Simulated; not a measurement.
# (LiCl)3 ring (Li₃Cl₃): single points with varied inputs

Aim: run (LiCl)3 ring (Li₃Cl₃) under a spread of inputs, and see what each costs and gives.

Method: the settings change from run to run; program: unnamed code, Gaussian basis.

### 1 The relaxed structure

The geometry comes from an earlier relaxation with PBE-D4/def2-SVP; it is a stationary point.

6 atoms, charge 0, spin multiplicity 1.

Atoms are counted from 1 here; the program's logs count them from 0.

Bond lengths: Li1–Cl2 2.177 Å, Li1–Cl6 2.177 Å, Cl2–Li3 2.177 Å, Li3–Cl4 2.177 Å, Cl4–Li5 2.177 Å, Li5–Cl6 2.177 Å. Angles: Cl2–Li1–Cl6 141.6°, Li1–Cl2–Li3 98.4°, Cl2–Li3–Cl4 141.6°, Li3–Cl4–Li5 98.5°, Cl4–Li5–Cl6 141.5°, Li1–Cl6–Li5 98.5°.

Coordinates:

```mol
Cl3Li3
  3D, bonds by distance, orders not assigned

  6  6  0  0  0  0  0  0  0  0999 V2000
    1.3822    0.4775   -1.2181 Li  0  0
   -0.4160    1.6069   -1.6966 Cl  0  0
   -1.7156    0.8109   -0.1426 Li  0  0
   -1.7236   -0.5953    1.5188 Cl  0  0
    0.3337   -1.2887    1.3609 Li  0  0
    2.1394   -1.0112    0.1776 Cl  0  0
  1  2  8  0
  1  6  8  0
  2  3  8  0
  3  4  8  0
  4  5  8  0
  5  6  8  0
M  END
```

### 2 B3LYP5/def2-SVP

Options: atoms shaken by 0.15 Å, finite nuclei, high accuracy.

in.yaml

```yaml
crystal:
  periodic: [false, false, false]
  atoms:
    - {symbol: Li, position_ang: [1.437606, 0.232908, -1.132130]}
    - {symbol: Cl, position_ang: [-0.470203, 1.746288, -1.904481]}
    - {symbol: Li, position_ang: [-1.752225, 0.898152, 0.108073]}
    - {symbol: Cl, position_ang: [-1.575953, -0.886195, 1.751478]}
    - {symbol: Li, position_ang: [0.520210, -1.440734, 1.437978]}
    - {symbol: Cl, position_ang: [1.846182, -1.061436, 0.095023]}
basis:
  gaussian: {orbitals: def2-SVP, nuclear_model: gaussian}
hamiltonian: {xc: {name: B3LYP5}}
accuracy: high
scf: {omitted_lower_state_checks: [starts]}
output: {forces: true}
```

On the command line:

```console
dft run in.yaml --threads 4 --pin off --events-out ev --progress --plain --max-ram 3916MiB
```

Output, shortened:

```text
Functional definition: B3LYP5
  name "B3LYP5"
  cite "Stephens, Devlin, Chabalowski & Frisch, J. Phys. Chem. 98, 11623 (1994) doi:10.1021/j100096a001"
  cite "Becke, Phys. Rev. A 38, 3098 (1988) doi:10.1103/PhysRevA.38.3098"
  cite "Lee, Yang & Parr, Phys. Rev. B 37, 785 (1988) doi:10.1103/PhysRevB.37.785"
  cite "Vosko, Wilk & Nusair, Can. J. Phys. 58, 1200 (1980) doi:10.1139/p80-159"
[...]
1788 factors; integrals over basis functions are off by at most 4.0e-9 eV
[...]
mean field -38174.23976684 eV, -1402.8774360022 hartree, gradient 6.8e-8 eV, S^2 0.000000; 0 other end points of the search recorded, 0 dependent functions left out
[...]
reference -38174.23980305 eV, -1402.8774373329 hartree; 30, 30 occupied and 51, 51 virtual orbitals, 1788 factors
Total energy: -38174.23980305 eV, -1402.8774373329 hartree
Atom 0 at     1.437606     0.232908    -1.132130 Å, force    -1.535019     3.155070    -2.811243 eV/Å
Atom 1 at    -0.470203     1.746288    -1.904481 Å, force     0.184797    -0.891091     1.164154 eV/Å
Atom 2 at    -1.752225     0.898152     0.108073 Å, force     0.529993    -0.269325    -0.313094 eV/Å
Atom 3 at    -1.575953    -0.886195     1.751478 Å, force     0.030514     0.581080    -0.463965 eV/Å
Atom 4 at     0.520210    -1.440734     1.437978 Å, force    -1.766065    -0.369666     1.483024 eV/Å
Atom 5 at     1.846182    -1.061436     0.095023 Å, force     2.555780    -2.206068     0.941123 eV/Å
Dipole moment:     0.269447    -0.115079     0.311815 e Å
Checks for a lower state left out: starts
```

Wall time 6 s (4 threads of Intel Xeon at 2.50GHz, shared host).

Largest force 4.496 eV/Å, dipole 2.06 D.

### 3 wB97M-V/def2-TZVP

Set apart from the defaults: charge +1, multiplicity 2, the search for lower states set to off.

in.yaml

```yaml
crystal:
  periodic: [false, false, false]
  atoms:
    - {symbol: Li, position_ang: [1.382215, 0.477525, -1.218137]}
    - {symbol: Cl, position_ang: [-0.415993, 1.606860, -1.696595]}
    - {symbol: Li, position_ang: [-1.715645, 0.810879, -0.142556]}
    - {symbol: Cl, position_ang: [-1.723607, -0.595323, 1.518771]}
    - {symbol: Li, position_ang: [0.333662, -1.288711, 1.360944]}
    - {symbol: Cl, position_ang: [2.139359, -1.011230, 0.177573]}
basis:
  gaussian: {orbitals: def2-TZVP}
total_charge: 1
magnetization: {spin_polarized: true, initial_magnetization: 1}
hamiltonian: {xc: {name: wB97M-V}}
scf: {lower_state_search: off}
```

The command is unchanged.

Output, shortened:

```text
Functional definition: wB97M-V
  name "wB97M-V"
  cite "Mardirossian & Head-Gordon, J. Chem. Phys. 144, 214110 (2016) doi:10.1063/1.4952647"
  cite "Becke, J. Chem. Phys. 107, 8554 (1997) doi:10.1063/1.475007"
  cite "Vydrov & Van Voorhis, J. Chem. Phys. 133, 244103 (2010) doi:10.1063/1.3521275"
  # Of w^i u^j: cxij and so on, Table III.
[...]
  gx(w, u) = 1 - cx + cx01*u + cx10*w
  gss(w, u) = css00 + css04*u^4 + css10*w + css20*w^2 + css43*w^4*u^3
  gos(w, u) = cos00 + cos10*w + (cos20 + cos21*u)*w^2 + (cos60 + cos61*u)*w^6
[...]
      + integral(e_c_pw_mod_opposite_spin*gos(b97_w_opposite, b97_u_opposite)) + vv10(b, c)
[...]
1176 factors; their error is unknown
292 factors; integrals over basis functions are off by at most 2.6e-5 eV
[...]
mean field -38179.63902939 eV, -1403.0758552413 hartree, gradient 8.1e-7 eV, S^2 0.754847; 0 other end points of the search recorded, 0 dependent functions left out
reference -38179.63908930 eV, -1403.0758574428 hartree; 30, 29 occupied and 123, 124 virtual orbitals, 1176 factors
Total energy: -38179.63908930 eV, -1403.0758574428 hartree
Checks for a lower state left out: stability, starts, cluster_reference, orbital_swaps, neighbouring_geometries, increment
```

Wall time 15 s (4 threads of Intel Xeon at 2.50GHz, shared host); peak memory 0.63 GiB.

⟨S²⟩ 0.755.

### 4 CAM-B3LYP/def2-SVP

Set apart from the defaults: charge -1, multiplicity 2, restricted open-shell orbitals, coordinates scaled by 1.25, high accuracy, the search for lower states set to off.

in.yaml

```yaml
crystal:
  periodic: [false, false, false]
  atoms:
    - {symbol: Li, position_ang: [1.727769, 0.596906, -1.522672]}
    - {symbol: Cl, position_ang: [-0.519991, 2.008575, -2.120743]}
    - {symbol: Li, position_ang: [-2.144557, 1.013599, -0.178195]}
    - {symbol: Cl, position_ang: [-2.154509, -0.744154, 1.898464]}
    - {symbol: Li, position_ang: [0.417077, -1.610889, 1.701180]}
    - {symbol: Cl, position_ang: [2.674199, -1.264038, 0.221966]}
basis:
  gaussian: {orbitals: def2-SVP}
total_charge: -1
magnetization: {spin_polarized: false, initial_magnetization: 1}
hamiltonian: {xc: {name: CAM-B3LYP}}
accuracy: high
scf: {lower_state_search: off}
```

Launched as before.

Output, shortened:

```text
Functional definition: CAM-B3LYP
  name "CAM-B3LYP"
  cite "Yanai, Tew & Handy, Chem. Phys. Lett. 393, 51 (2004) doi:10.1016/j.cplett.2004.06.011"
  cite "Iikura, Tsuneda, Yanai & Hirao, J. Chem. Phys. 115, 3540 (2001) doi:10.1063/1.1383587"
  cite "Becke, Phys. Rev. A 38, 3098 (1988) doi:10.1103/PhysRevA.38.3098"
  cite "Lee, Yang & Parr, Phys. Rev. B 37, 785 (1988) doi:10.1103/PhysRevB.37.785"
  cite "Vosko, Wilk & Nusair, Can. J. Phys. 58, 1200 (1980) doi:10.1139/p80-159"
[...]
  # Exact exchange under (alpha + beta erf(omega r))/r, Becke's under what is left of 1/r.
[...]
1756 factors; integrals over basis functions are off by at most 3.6e-9 eV
601 factors; integrals over basis functions are off by at most 2.8e-9 eV
[...]
mean field -38177.46594551 eV, -1402.9959958815 hartree, gradient 5.0e-8 eV, S^2 0.750000; 0 other end points of the search recorded, 0 dependent functions left out
reference -38177.46596073 eV, -1402.9959964411 hartree; 31, 30 occupied and 50, 51 virtual orbitals, 1756 factors
Total energy: -38177.46596073 eV, -1402.9959964411 hartree
Checks for a lower state left out: stability, starts, cluster_reference, orbital_swaps, neighbouring_geometries, increment
```

Run time: 8 s. Hardware: 4 threads of Intel Xeon at 2.50GHz, shared host.

### 5 SVWN5/def2-SVP

Set apart from the defaults: atoms shaken by 0.08 Å, a point charge of -1.00 e beside it, high accuracy.

in.yaml

```yaml
crystal:
  periodic: [false, false, false]
  atoms:
    - {symbol: Li, position_ang: [1.342692, 0.492882, -1.111014]}
    - {symbol: Cl, position_ang: [-0.396474, 1.540284, -1.738042]}
    - {symbol: Li, position_ang: [-1.727184, 0.744664, -0.125514]}
    - {symbol: Cl, position_ang: [-1.713945, -0.504798, 1.584761]}
    - {symbol: Li, position_ang: [0.397662, -1.345653, 1.409855]}
    - {symbol: Cl, position_ang: [2.083056, -1.139766, 0.388077]}
basis:
  gaussian: {orbitals: def2-SVP, point_charges: [{charge: -1.00, position_ang: [6.380, -0.139, -0.470]}]}
hamiltonian: {xc: {name: SVWN5}}
accuracy: high
scf: {omitted_lower_state_checks: [starts]}
```

Same command.

Output:

```text
Functional definition: SVWN5
  name "SVWN5"
  cite "Dirac, Proc. Camb. Phil. Soc. 26, 376 (1930) doi:10.1017/S0305004100016108"
  cite "Slater, Phys. Rev. 81, 385 (1951) doi:10.1103/PhysRev.81.385"
  cite "Vosko, Wilk & Nusair, Can. J. Phys. 58, 1200 (1980) doi:10.1139/p80-159"
  exchange = slater_x
  correlation = vwn5_c
these checks for a lower state are left out or cut short: starts
1805 factors; integrals over basis functions are off by at most 3.6e-9 eV
mean field evaluation 1: about -38044.9641 eV, gradient 2.9e1 eV
mean field evaluation 2: about -38044.0853 eV, gradient 3.6e1 eV
mean field evaluation 4: about -38047.1772 eV, gradient 8.6e-1 eV
mean field evaluation 8: about -38047.1738 eV, gradient 5.7e-3 eV
mean field evaluation 16: about -38047.1738 eV, gradient 3.1e-7 eV
mean field -38047.17376385 eV, -1398.2078465208 hartree, gradient 5.5e-8 eV, S^2 0.000000; 0 other end points of the search recorded, 0 dependent functions left out
reference -38047.17376889 eV, -1398.2078467060 hartree; 30, 30 occupied and 51, 51 virtual orbitals, 1805 factors
Total energy: -38047.17376889 eV, -1398.2078467060 hartree
Checks for a lower state left out: starts
```

Run time: 2.3 s. Hardware: 4 threads of Intel Xeon at 2.50GHz, shared host.

### 6 All runs side by side

```csv
level,charge,multiplicity,geometry,functions,energy (eV),time
B3LYP5/def2-SVP,0,1,shaken,81,-38174.240,6 s
wB97M-V/def2-TZVP,1,2,relaxed,153,-38179.639,15 s
CAM-B3LYP/def2-SVP,-1,2,scaled,81,-38177.466,8 s
SVWN5/def2-SVP,0,1,"shaken, point charge",81,-38047.174,2.3 s
```

### 7 Results

| quantity | value |
| --- | --- |
| runs | 4 |
| quickest | SVWN5/def2-SVP, 2.3 s |
| slowest | wB97M-V/def2-TZVP, 15 s |

The runs differ in state or geometry as well as level, so their energies can't be set against each other. Run time spans a factor of 7, from SVWN5/def2-SVP to wB97M-V/def2-TZVP. The jobs differ in tasks and options as well as level.
